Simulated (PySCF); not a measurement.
**Me2SiClSBu: NMR shifts**

Wanted: the NMR shifts of Me2SiClSBu (`CCCCS[Si](C)(C)Cl`), by calculation.

The runs use PySCF 2.14.0, with density-fitted response routines of our own; the level of theory stands in each step. All values are computed, except where a source is named. Atoms count from 0, in the outputs and in this text.

### 1 The molecule as given

24 atoms, charge 0, multiplicity 1; geometry from: GFN2-xTB.

Bonds of the start (Å): C0–C1 1.52, C1–C2 1.53, C2–C3 1.52, C3–S4 1.83, S4–Si5 2.17, Si5–C6 1.90, Si5–C7 1.90, Si5–Cl8 2.04, C0–H9 1.09, C0–H10 1.09, C0–H11 1.09, C1–H12 1.09, C1–H13 1.09, C2–H14 1.09, C2–H15 1.09, C3–H16 1.09, C3–H17 1.09, C6–H18 1.09, C6–H19 1.09, C6–H20 1.09, C7–H21 1.09, C7–H22 1.09, C7–H23 1.09.

### 2 Shielding tensors: PBE0/pcSseg-1

The job: settings as JSON, then the geometry in Å.

```
{"job": {"kind": "nmr", "xc": "PBE0", "basis": "pcSseg-1"}, "charge": 0, "multiplicity": 1}
C     -3.465764    -0.256656    -0.482199
C     -2.186473     0.565896    -0.385724
C     -1.361958     0.238883     0.858622
C     -0.715138    -1.136638     0.824947
S      0.399247    -1.395302    -0.603762
Si     2.073960    -0.092220    -0.169357
C      3.618046    -0.947096    -0.864514
C      1.815207     1.637015    -0.925326
Cl     2.270400     0.115230     1.853823
H     -4.048706     0.056566    -1.345074
H     -4.074875    -0.124683     0.410146
H     -3.239982    -1.313745    -0.594306
H     -1.575575     0.389477    -1.273368
H     -2.444699     1.627353    -0.361910
H     -2.004001     0.283589     1.742881
H     -0.578725     0.990724     0.982051
H     -0.131792    -1.307663     1.728663
H     -1.460912    -1.923501     0.730941
H      3.795895    -1.902730    -0.379504
H      4.500272    -0.330824    -0.721820
H      3.507799    -1.134735    -1.927597
H      0.920457     2.122506    -0.544545
H      1.716552     1.573282    -2.004791
H      2.659030     2.285036    -0.707253
```

Method: GIAO PBE0/pcSseg-1 NMR shielding, non-relativistic, gas phase.

Predict these results of the whole session: 13C shifts against TMS (PBE0/pcSseg-1, means over atoms taken as alike); 1H shifts against TMS (PBE0/pcSseg-1, means over atoms taken as alike); 33S shifts against CS2 (PBE0/pcSseg-1); 29Si shifts against TMS (PBE0/pcSseg-1); 35Cl shifts against HCl (PBE0/pcSseg-1).

The runs gave:

| quantity | value |
| --- | --- |
| 13C shifts against TMS (PBE0/pcSseg-1, means over atoms taken as alike) | 35.9, 32.6, 20.2, 13.5, 9.5 ppm |
| 1H shifts against TMS (PBE0/pcSseg-1, means over atoms taken as alike) | 2.95, 1.81, 1.48, 0.92, 0.52 ppm |
| 33S shifts against CS2 (PBE0/pcSseg-1) | -123 ppm |
| 29Si shifts against TMS (PBE0/pcSseg-1) | 41.4 ppm |
| 35Cl shifts against HCl (PBE0/pcSseg-1) | 18 ppm |
| measured, and computed on the same scale | Si5 δ 31.5, 41.4 ppm |

At PBE0/pcSseg-1: The largest span, 244 ppm, is at S4, where the paramagnetic term is -435 ppm. The one measured 29Si shift is missed by +9.9 ppm (computed less measured, unscaled). Vibration, temperature and solvent are missing from the calculation, and it holds one conformer, so part of the miss against the measured shifts is not the functional's.

**Sources of the measured values.**

U. Herzog, Habilitationsschrift, TU Bergakademie Freiberg, 2002/2003 reports, for a solution: 29Si shift of Si5 against TMS 31.5 ppm.

Run time: the PBE0/pcSseg-1 NMR shielding run behind this (24 atoms in its input) took 64 s of wall time on one thread (processor not recorded).
